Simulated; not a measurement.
# TaHO (singlet): RKS PBE0, RPA-PBE over a scan of the distance Ta1–O2, def2-SVP

Aim: run TaHO (singlet) with these functionals over a scan of the distance Ta1–O2, and hold them against the top wave-function level at the same points.

The runs use an electronic-structure code, Gaussian basis; def2-SVP, all electrons in the functionals, frozen cores in the correlation of double hybrids and RPA.

The runs, in order: RKS PBE0, RPA-PBE, at 1.431 Å; 1.633 Å; 1.802 Å; 1.934 Å; 2.180 Å; 2.464 Å; 2.868 Å; 3.401 Å; 3.929 Å; 4.863 Å; 6.215 Å.

32 further runs of the same task are left out: 10 for a known fault of the program, 3 for a mislabelled method, 14 that didn't finish, 5 set aside as unsound or not needed.

## (1) The geometry

The geometry derives from a PBE0/def2-TZVP stationary point (not a proven minimum). One bond is set to the value named and the two fragments are kept rigid. No spin-orbit coupling is included. Elements past krypton take def2 core potentials.

3 atoms, charge 0, spin multiplicity 1.

Atoms are counted from 1 here; the program's logs count them from 0.

Bond lengths: Ta1–O2 1.802 Å, O2–H3 0.954 Å. Angles: Ta1–O2–H3 180.0°.

No dispersion term is added.

The geometry shown and the zero of energy belong to the point 1.802 Å. The yardstick, UCCSD(T), and other wave-function levels (R restricted, U unrestricted, valence and pair active spaces) come from earlier runs.

## (2) RKS PBE0, 1.431 Å

File in.yaml:

```yaml
crystal:
  periodic: [false, false, false]
  atoms:
    - {symbol: Ta, position_ang: [0.000000, 0.000000, 1.271867]}
    - {symbol: O, position_ang: [0.000000, 0.000000, -0.159133]}
    - {symbol: H, position_ang: [0.000000, 0.000000, -1.112733]}
basis:
  gaussian: {orbitals: def2-SVP}
hamiltonian: {xc: {name: PBE0}}
```

On the command line:

```console
> dft run in.yaml --threads 1 --pin off --events-out ev --progress --plain --max-ram 2393MiB
```

The program printed:

```text
Functional definition: PBE0
  name "PBE0"
  cite "Adamo & Barone, J. Chem. Phys. 110, 6158 (1999) doi:10.1063/1.478522"
  cite "Perdew, Burke & Ernzerhof, Phys. Rev. Lett. 77, 3865 (1996) doi:10.1103/PhysRevLett.77.3865"
  parent pbe
  parameter a = 0.25
  parameter kappa = 0.804
  parameter beta = 0.06672455060314922
  exchange = (1 - a)*pbe_x(kappa = kappa, mu = beta*pi^2/3) + a*exact_x
  correlation = pbe_c(beta = beta)
531 factors; their error is unknown
mean field evaluation 1: about -3597.4121 eV, gradient 4.9e1 eV
mean field evaluation 2: about -3592.0382 eV, gradient 7.5e1 eV
mean field evaluation 4: about -3601.5442 eV, gradient 2.2e0 eV
mean field evaluation 8: about -3601.6633 eV, gradient 4.1e-2 eV
mean field -3601.66331984 eV, -132.3586857091 hartree, gradient 2.8e-5 eV, S^2 0.000000; 0 other end points of the search recorded, 0 dependent functions left out
reference -3601.66334496 eV, -132.3586866320 hartree; 11, 11 occupied and 40, 40 virtual orbitals, 531 factors
Total energy: -3601.66334496 eV, -132.3586866320 hartree
```

Wall time 0.6 s (1 thread of Intel Xeon 6975P-C, shared host).

## (3) RKS PBE0, 1.633 Å

File in.yaml:

```yaml
crystal:
  periodic: [false, false, false]
  atoms:
    - {symbol: Ta, position_ang: [0.000000, 0.000000, 1.406533]}
    - {symbol: O, position_ang: [0.000000, 0.000000, -0.226467]}
    - {symbol: H, position_ang: [0.000000, 0.000000, -1.180067]}
basis:
  gaussian: {orbitals: def2-SVP}
hamiltonian: {xc: {name: PBE0}}
```

Same command.

The program printed:

```text
Functional definition: PBE0
  name "PBE0"
  cite "Adamo & Barone, J. Chem. Phys. 110, 6158 (1999) doi:10.1063/1.478522"
  cite "Perdew, Burke & Ernzerhof, Phys. Rev. Lett. 77, 3865 (1996) doi:10.1103/PhysRevLett.77.3865"
  parent pbe
  parameter a = 0.25
  parameter kappa = 0.804
  parameter beta = 0.06672455060314922
  exchange = (1 - a)*pbe_x(kappa = kappa, mu = beta*pi^2/3) + a*exact_x
  correlation = pbe_c(beta = beta)
531 factors; their error is unknown
mean field evaluation 1: about -3602.2768 eV, gradient 4.7e1 eV
mean field evaluation 2: about -3591.9306 eV, gradient 9.0e1 eV
mean field evaluation 4: about -3606.0931 eV, gradient 2.7e0 eV
mean field evaluation 8: about -3606.2153 eV, gradient 5.0e-2 eV
mean field -3606.21534679 eV, -132.5259696141 hartree, gradient 2.0e-5 eV, S^2 0.000000; 0 other end points of the search recorded, 0 dependent functions left out
reference -3606.21537090 eV, -132.5259705000 hartree; 11, 11 occupied and 40, 40 virtual orbitals, 531 factors
Total energy: -3606.21537090 eV, -132.5259705000 hartree
```

Run time: 0.51 s. Hardware: 1 thread of Intel Xeon 6975P-C, shared host.

## (4) RKS PBE0, 1.802 Å

File in.yaml:

```yaml
crystal:
  periodic: [false, false, false]
  atoms:
    - {symbol: Ta, position_ang: [0.000000, 0.000000, 1.519200]}
    - {symbol: O, position_ang: [0.000000, 0.000000, -0.282800]}
    - {symbol: H, position_ang: [0.000000, 0.000000, -1.236400]}
basis:
  gaussian: {orbitals: def2-SVP}
hamiltonian: {xc: {name: PBE0}}
```

Launched as before.

The program printed:

```text
Functional definition: PBE0
  name "PBE0"
  cite "Adamo & Barone, J. Chem. Phys. 110, 6158 (1999) doi:10.1063/1.478522"
  cite "Perdew, Burke & Ernzerhof, Phys. Rev. Lett. 77, 3865 (1996) doi:10.1103/PhysRevLett.77.3865"
  parent pbe
  parameter a = 0.25
  parameter kappa = 0.804
  parameter beta = 0.06672455060314922
  exchange = (1 - a)*pbe_x(kappa = kappa, mu = beta*pi^2/3) + a*exact_x
  correlation = pbe_c(beta = beta)
531 factors; their error is unknown
mean field evaluation 1: about -3602.8752 eV, gradient 4.7e1 eV
mean field evaluation 2: about -3579.5627 eV, gradient 1.2e2 eV
mean field evaluation 4: about -3606.8366 eV, gradient 4.4e0 eV
mean field evaluation 8: about -3606.8922 eV, gradient 2.9e-2 eV
mean field -3606.99322427 eV, -132.5545560842 hartree, gradient 8.0e-5 eV, S^2 0.000000; 0 other end points of the search recorded, 0 dependent functions left out
reference -3606.99324785 eV, -132.5545569507 hartree; 11, 11 occupied and 40, 40 virtual orbitals, 531 factors
Total energy: -3606.99324785 eV, -132.5545569507 hartree
```

Wall time 0.57 s (1 thread of Intel Xeon 6975P-C, shared host).

## (5) RKS PBE0, 1.934 Å

File in.yaml:

```yaml
crystal:
  periodic: [false, false, false]
  atoms:
    - {symbol: Ta, position_ang: [0.000000, 0.000000, 1.607200]}
    - {symbol: O, position_ang: [0.000000, 0.000000, -0.326800]}
    - {symbol: H, position_ang: [0.000000, 0.000000, -1.280400]}
basis:
  gaussian: {orbitals: def2-SVP}
hamiltonian: {xc: {name: PBE0}}
```

Same command.

The program printed:

```text
Functional definition: PBE0
  name "PBE0"
  cite "Adamo & Barone, J. Chem. Phys. 110, 6158 (1999) doi:10.1063/1.478522"
  cite "Perdew, Burke & Ernzerhof, Phys. Rev. Lett. 77, 3865 (1996) doi:10.1103/PhysRevLett.77.3865"
  parent pbe
  parameter a = 0.25
  parameter kappa = 0.804
  parameter beta = 0.06672455060314922
  exchange = (1 - a)*pbe_x(kappa = kappa, mu = beta*pi^2/3) + a*exact_x
  correlation = pbe_c(beta = beta)
531 factors; their error is unknown
mean field evaluation 1: about -3602.2076 eV, gradient 4.9e1 eV
mean field evaluation 2: about -3549.3314 eV, gradient 1.7e2 eV
mean field evaluation 4: about -3606.5299 eV, gradient 5.9e0 eV
mean field evaluation 8: about -3606.7359 eV, gradient 2.6e-1 eV
mean field evaluation 16: about -3606.7360 eV, gradient 4.1e-5 eV
mean field -3606.73600665 eV, -132.5451035111 hartree, gradient 3.4e-5 eV, S^2 0.000000; 1 other end points of the search recorded, 0 dependent functions left out
reference -3606.73602973 eV, -132.5451043590 hartree; 11, 11 occupied and 40, 40 virtual orbitals, 531 factors
Total energy: -3606.73602973 eV, -132.5451043590 hartree
```

Run time: 0.64 s. Hardware: 1 thread of Intel Xeon 6975P-C, shared host.

From 1.802 Å: +0.257 eV.

## (6) RKS PBE0, 2.180 Å

File in.yaml:

```yaml
crystal:
  periodic: [false, false, false]
  atoms:
    - {symbol: Ta, position_ang: [0.000000, 0.000000, 1.771200]}
    - {symbol: O, position_ang: [0.000000, 0.000000, -0.408800]}
    - {symbol: H, position_ang: [0.000000, 0.000000, -1.362400]}
basis:
  gaussian: {orbitals: def2-SVP}
hamiltonian: {xc: {name: PBE0}}
```

Launched as before.

The program printed:

```text
Functional definition: PBE0
  name "PBE0"
  cite "Adamo & Barone, J. Chem. Phys. 110, 6158 (1999) doi:10.1063/1.478522"
  cite "Perdew, Burke & Ernzerhof, Phys. Rev. Lett. 77, 3865 (1996) doi:10.1103/PhysRevLett.77.3865"
  parent pbe
  parameter a = 0.25
  parameter kappa = 0.804
  parameter beta = 0.06672455060314922
  exchange = (1 - a)*pbe_x(kappa = kappa, mu = beta*pi^2/3) + a*exact_x
  correlation = pbe_c(beta = beta)
531 factors; their error is unknown
mean field evaluation 1: about -3599.7525 eV, gradient 5.3e1 eV
mean field evaluation 2: about -3445.6225 eV, gradient 2.2e2 eV
mean field evaluation 4: about -3605.2613 eV, gradient 6.0e0 eV
mean field evaluation 8: about -3605.3786 eV, gradient 1.1e-1 eV
mean field evaluation 16: about -3605.4769 eV, gradient 2.8e-4 eV
mean field evaluation 32: about -3605.2630 eV, gradient 2.0e0 eV
mean field -3605.47685929 eV, -132.4988306988 hartree, gradient 1.1e-5 eV, S^2 0.000000; 2 other end points of the search recorded, 0 dependent functions left out
reference -3605.47688268 eV, -132.4988315584 hartree; 11, 11 occupied and 40, 40 virtual orbitals, 531 factors
Total energy: -3605.47688268 eV, -132.4988315584 hartree
```

Wall time 0.75 s (1 thread of Intel Xeon 6975P-C, shared host).

From 1.802 Å: +1.516 eV.

## (7) RKS PBE0, 2.464 Å

File in.yaml:

```yaml
crystal:
  periodic: [false, false, false]
  atoms:
    - {symbol: Ta, position_ang: [0.000000, 0.000000, 1.960533]}
    - {symbol: O, position_ang: [0.000000, 0.000000, -0.503467]}
    - {symbol: H, position_ang: [0.000000, 0.000000, -1.457067]}
basis:
  gaussian: {orbitals: def2-SVP}
hamiltonian: {xc: {name: PBE0}}
```

Launched as before.

The program printed:

```text
Functional definition: PBE0
  name "PBE0"
  cite "Adamo & Barone, J. Chem. Phys. 110, 6158 (1999) doi:10.1063/1.478522"
  cite "Perdew, Burke & Ernzerhof, Phys. Rev. Lett. 77, 3865 (1996) doi:10.1103/PhysRevLett.77.3865"
  parent pbe
  parameter a = 0.25
  parameter kappa = 0.804
  parameter beta = 0.06672455060314922
  exchange = (1 - a)*pbe_x(kappa = kappa, mu = beta*pi^2/3) + a*exact_x
  correlation = pbe_c(beta = beta)
531 factors; their error is unknown
mean field evaluation 1: about -3596.5553 eV, gradient 5.7e1 eV
mean field evaluation 2: about -3344.8457 eV, gradient 2.3e2 eV
mean field evaluation 4: about -3603.4974 eV, gradient 7.9e0 eV
mean field evaluation 8: about -3603.7162 eV, gradient 5.0e-2 eV
mean field evaluation 16: about -3603.8129 eV, gradient 8.4e-4 eV
mean field evaluation 32: about -3603.8129 eV, gradient 1.0e-5 eV
mean field -3603.81289692 eV, -132.4376812096 hartree, gradient 1.0e-5 eV, S^2 0.000000; 2 other end points of the search recorded, 0 dependent functions left out
reference -3603.81292013 eV, -132.4376820626 hartree; 11, 11 occupied and 40, 40 virtual orbitals, 531 factors
Total energy: -3603.81292013 eV, -132.4376820626 hartree
```

Wall time 1.4 s (1 thread of Intel Xeon 6975P-C, shared host).

From 1.802 Å: +3.180 eV.

## (8) RKS PBE0, 2.868 Å

File in.yaml:

```yaml
crystal:
  periodic: [false, false, false]
  atoms:
    - {symbol: Ta, position_ang: [0.000000, 0.000000, 2.229867]}
    - {symbol: O, position_ang: [0.000000, 0.000000, -0.638133]}
    - {symbol: H, position_ang: [0.000000, 0.000000, -1.591733]}
basis:
  gaussian: {orbitals: def2-SVP}
hamiltonian: {xc: {name: PBE0}}
```

Same command.

The program printed, cut to the lines that bear on the results:

```text
Functional definition: PBE0
  name "PBE0"
  cite "Adamo & Barone, J. Chem. Phys. 110, 6158 (1999) doi:10.1063/1.478522"
  cite "Perdew, Burke & Ernzerhof, Phys. Rev. Lett. 77, 3865 (1996) doi:10.1103/PhysRevLett.77.3865"
  parent pbe
[...]
531 factors; their error is unknown
[...]
mean field -3601.97818648 eV, -132.3702568447 hartree, gradient 3.5e-6 eV, S^2 0.000000; 2 other end points of the search recorded, 0 dependent functions left out
reference -3601.97820988 eV, -132.3702577044 hartree; 11, 11 occupied and 40, 40 virtual orbitals, 531 factors
Total energy: -3601.97820988 eV, -132.3702577044 hartree
```

Wall time 2.3 s (1 thread of Intel Xeon 6975P-C, shared host).

From 1.802 Å: +5.015 eV.

## (9) RKS PBE0, 3.401 Å

File in.yaml:

```yaml
crystal:
  periodic: [false, false, false]
  atoms:
    - {symbol: Ta, position_ang: [0.000000, 0.000000, 2.585200]}
    - {symbol: O, position_ang: [0.000000, 0.000000, -0.815800]}
    - {symbol: H, position_ang: [0.000000, 0.000000, -1.769400]}
basis:
  gaussian: {orbitals: def2-SVP}
hamiltonian: {xc: {name: PBE0}}
```

Same command.

The program printed, cut to the lines that bear on the results:

```text
Functional definition: PBE0
  name "PBE0"
  cite "Adamo & Barone, J. Chem. Phys. 110, 6158 (1999) doi:10.1063/1.478522"
  cite "Perdew, Burke & Ernzerhof, Phys. Rev. Lett. 77, 3865 (1996) doi:10.1103/PhysRevLett.77.3865"
  parent pbe
[...]
531 factors; their error is unknown
[...]
mean field -3600.67086819 eV, -132.3222137837 hartree, gradient 3.0e-6 eV, S^2 0.000000; 6 other end points of the search recorded, 0 dependent functions left out
reference -3600.67089366 eV, -132.3222147198 hartree; 11, 11 occupied and 40, 40 virtual orbitals, 531 factors
Total energy: -3600.67089366 eV, -132.3222147198 hartree
```

It took 9 s on 1 thread of Intel Xeon 6975P-C, shared host.

From 1.802 Å: +6.322 eV.

## (10) RKS PBE0, 3.929 Å

File in.yaml:

```yaml
crystal:
  periodic: [false, false, false]
  atoms:
    - {symbol: Ta, position_ang: [0.000000, 0.000000, -2.937200]}
    - {symbol: O, position_ang: [0.000000, 0.000000, 0.991800]}
    - {symbol: H, position_ang: [0.000000, 0.000000, 1.945400]}
basis:
  gaussian: {orbitals: def2-SVP}
hamiltonian: {xc: {name: PBE0}}
```

Same command.

The program printed, cut to the lines that bear on the results:

```text
Functional definition: PBE0
  name "PBE0"
  cite "Adamo & Barone, J. Chem. Phys. 110, 6158 (1999) doi:10.1063/1.478522"
  cite "Perdew, Burke & Ernzerhof, Phys. Rev. Lett. 77, 3865 (1996) doi:10.1103/PhysRevLett.77.3865"
  parent pbe
[...]
531 factors; their error is unknown
[...]
mean field -3600.09123893 eV, -132.3009128011 hartree, gradient 3.0e-6 eV, S^2 0.000000; 9 other end points of the search recorded, 0 dependent functions left out
reference -3600.09126548 eV, -132.3009137769 hartree; 11, 11 occupied and 40, 40 virtual orbitals, 531 factors
Total energy: -3600.09126548 eV, -132.3009137769 hartree
```

It took 22 s on 1 thread of Intel Xeon 6975P-C, shared host.

From 1.802 Å: +6.902 eV.

## (11) RKS PBE0, 4.863 Å

File in.yaml:

```yaml
crystal:
  periodic: [false, false, false]
  atoms:
    - {symbol: Ta, position_ang: [0.000000, 0.000000, 3.559867]}
    - {symbol: O, position_ang: [0.000000, 0.000000, -1.303133]}
    - {symbol: H, position_ang: [0.000000, 0.000000, -2.256733]}
basis:
  gaussian: {orbitals: def2-SVP}
hamiltonian: {xc: {name: PBE0}}
```

Launched as before.

The program printed, cut to the lines that bear on the results:

```text
Functional definition: PBE0
  name "PBE0"
  cite "Adamo & Barone, J. Chem. Phys. 110, 6158 (1999) doi:10.1063/1.478522"
  cite "Perdew, Burke & Ernzerhof, Phys. Rev. Lett. 77, 3865 (1996) doi:10.1103/PhysRevLett.77.3865"
  parent pbe
[...]
531 factors; their error is unknown
[...]
mean field -3599.64674696 eV, -132.2845780224 hartree, gradient 2.5e-6 eV, S^2 0.000000; 15 other end points of the search recorded, 0 dependent functions left out
reference -3599.64677433 eV, -132.2845790283 hartree; 11, 11 occupied and 40, 40 virtual orbitals, 531 factors
Total energy: -3599.64677433 eV, -132.2845790283 hartree
```

Wall time 16 s (1 thread of Intel Xeon 6975P-C, shared host).

From 1.802 Å: +7.346 eV.

## (12) RKS PBE0, 6.215 Å

File in.yaml:

```yaml
crystal:
  periodic: [false, false, false]
  atoms:
    - {symbol: Ta, position_ang: [0.000000, 0.000000, 4.461200]}
    - {symbol: O, position_ang: [0.000000, 0.000000, -1.753800]}
    - {symbol: H, position_ang: [0.000000, 0.000000, -2.707400]}
basis:
  gaussian: {orbitals: def2-SVP}
hamiltonian: {xc: {name: PBE0}}
```

Launched as before.

The program printed, cut to the lines that bear on the results:

```text
Functional definition: PBE0
  name "PBE0"
  cite "Adamo & Barone, J. Chem. Phys. 110, 6158 (1999) doi:10.1063/1.478522"
  cite "Perdew, Burke & Ernzerhof, Phys. Rev. Lett. 77, 3865 (1996) doi:10.1103/PhysRevLett.77.3865"
  parent pbe
[...]
531 factors; their error is unknown
[...]
mean field -3599.42043857 eV, -132.2762613425 hartree, gradient 2.7e-6 eV, S^2 0.000000; 16 other end points of the search recorded, 0 dependent functions left out
reference -3599.42046697 eV, -132.2762623865 hartree; 11, 11 occupied and 40, 40 virtual orbitals, 531 factors
Total energy: -3599.42046697 eV, -132.2762623865 hartree
```

It took 27 s on 1 thread of Intel Xeon 6975P-C, shared host.

From 1.802 Å: +7.573 eV.

## (13) RPA-PBE, 1.431 Å

File in.yaml:

```yaml
crystal:
  periodic: [false, false, false]
  atoms:
    - {symbol: Ta, position_ang: [0.000000, 0.000000, 1.271867]}
    - {symbol: O, position_ang: [0.000000, 0.000000, -0.159133]}
    - {symbol: H, position_ang: [0.000000, 0.000000, -1.112733]}
basis:
  gaussian: {orbitals: def2-SVP}
magnetization: {spin_polarized: true, initial_magnetization: 0}
hamiltonian: {xc: {name: PBE}}
correlation: {method: rpa, electrons: outside_noble_gas}
```

Launched as before.

The program printed, cut to the lines that bear on the results:

```text
Functional definition: PBE
  name "PBE"
  cite "Perdew, Burke & Ernzerhof, Phys. Rev. Lett. 77, 3865 (1996) doi:10.1103/PhysRevLett.77.3865"
  parent pbe
[...]
498 factors; integrals over basis functions are off by at most 9.7e-4 eV
[...]
mean field -3603.42534647 eV, -132.4234389932 hartree, gradient 2.5e-6 eV, S^2 1.000367; 9 other end points of the search recorded, 0 dependent functions left out
5 core orbitals not correlated: weight in the atoms' cores, before any rotation towards them, 0.906 or more for the frozen orbitals, at most 0.047 for the correlated occupied ones
reference -3576.94588795 eV, -131.4503368411 hartree; 6, 6 occupied and 40, 40 virtual orbitals, 498 factors
Total energy: -3589.03704612 eV, -131.8946787081 hartree
```

It took 10 s on 1 thread of Intel Xeon 6975P-C, shared host.

From the report: ⟨S²⟩ of the determinant 1.000 (pure singlet: 0.00). The determinant is far from a pure spin state, so its energy mixes those of several spin states (harmless only where they are near-degenerate, as at dissociation).

## (14) RPA-PBE, 1.633 Å

File in.yaml:

```yaml
crystal:
  periodic: [false, false, false]
  atoms:
    - {symbol: Ta, position_ang: [0.000000, 0.000000, 1.406533]}
    - {symbol: O, position_ang: [0.000000, 0.000000, -0.226467]}
    - {symbol: H, position_ang: [0.000000, 0.000000, -1.180067]}
basis:
  gaussian: {orbitals: def2-SVP}
magnetization: {spin_polarized: true, initial_magnetization: 0}
hamiltonian: {xc: {name: PBE}}
correlation: {method: rpa, electrons: outside_noble_gas}
```

The command is unchanged.

The program printed, cut to the lines that bear on the results:

```text
Functional definition: PBE
  name "PBE"
  cite "Perdew, Burke & Ernzerhof, Phys. Rev. Lett. 77, 3865 (1996) doi:10.1103/PhysRevLett.77.3865"
  parent pbe
[...]
498 factors; integrals over basis functions are off by at most 9.4e-4 eV
[...]
mean field -3608.00830989 eV, -132.5918597926 hartree, gradient 4.5e-6 eV, S^2 1.000388; 12 other end points of the search recorded, 0 dependent functions left out
5 core orbitals not correlated: weight in the atoms' cores, before any rotation towards them, 0.964 or more for the frozen orbitals, at most 0.022 for the correlated occupied ones
reference -3581.87298524 eV, -131.6314043270 hartree; 6, 6 occupied and 40, 40 virtual orbitals, 498 factors
Total energy: -3594.12422839 eV, -132.0816292084 hartree
```

It took 12 s on 1 thread of Intel Xeon 6975P-C, shared host.

From the report: ⟨S²⟩ of the determinant 1.000 (pure singlet: 0.00). The determinant is far from a pure spin state, so its energy mixes those of several spin states (harmless only where they are near-degenerate, as at dissociation).

## (15) RPA-PBE, 1.802 Å

File in.yaml:

```yaml
crystal:
  periodic: [false, false, false]
  atoms:
    - {symbol: Ta, position_ang: [0.000000, 0.000000, 1.519200]}
    - {symbol: O, position_ang: [0.000000, 0.000000, -0.282800]}
    - {symbol: H, position_ang: [0.000000, 0.000000, -1.236400]}
basis:
  gaussian: {orbitals: def2-SVP}
magnetization: {spin_polarized: true, initial_magnetization: 0}
hamiltonian: {xc: {name: PBE}}
correlation: {method: rpa, electrons: outside_noble_gas}
```

Same command.

The program printed, cut to the lines that bear on the results:

```text
Functional definition: PBE
  name "PBE"
  cite "Perdew, Burke & Ernzerhof, Phys. Rev. Lett. 77, 3865 (1996) doi:10.1103/PhysRevLett.77.3865"
  parent pbe
[...]
498 factors; integrals over basis functions are off by at most 1.0e-3 eV
[...]
mean field -3608.82831173 eV, -132.6219943045 hartree, gradient 4.4e-6 eV, S^2 1.000401; 8 other end points of the search recorded, 0 dependent functions left out
5 core orbitals not correlated: weight in the atoms' cores, before any rotation towards them, 0.988 or more for the frozen orbitals, at most 0.007 for the correlated occupied ones
reference -3582.82113357 eV, -131.6662481352 hartree; 6, 6 occupied and 40, 40 virtual orbitals, 498 factors
Total energy: -3595.23895805 eV, -132.1225947678 hartree
```

Wall time 10 s (1 thread of Intel Xeon 6975P-C, shared host).

From the report: ⟨S²⟩ of the determinant 1.000 (pure singlet: 0.00). The determinant is far from a pure spin state, so its energy mixes those of several spin states (harmless only where they are near-degenerate, as at dissociation).

[end of part 1 of 2]
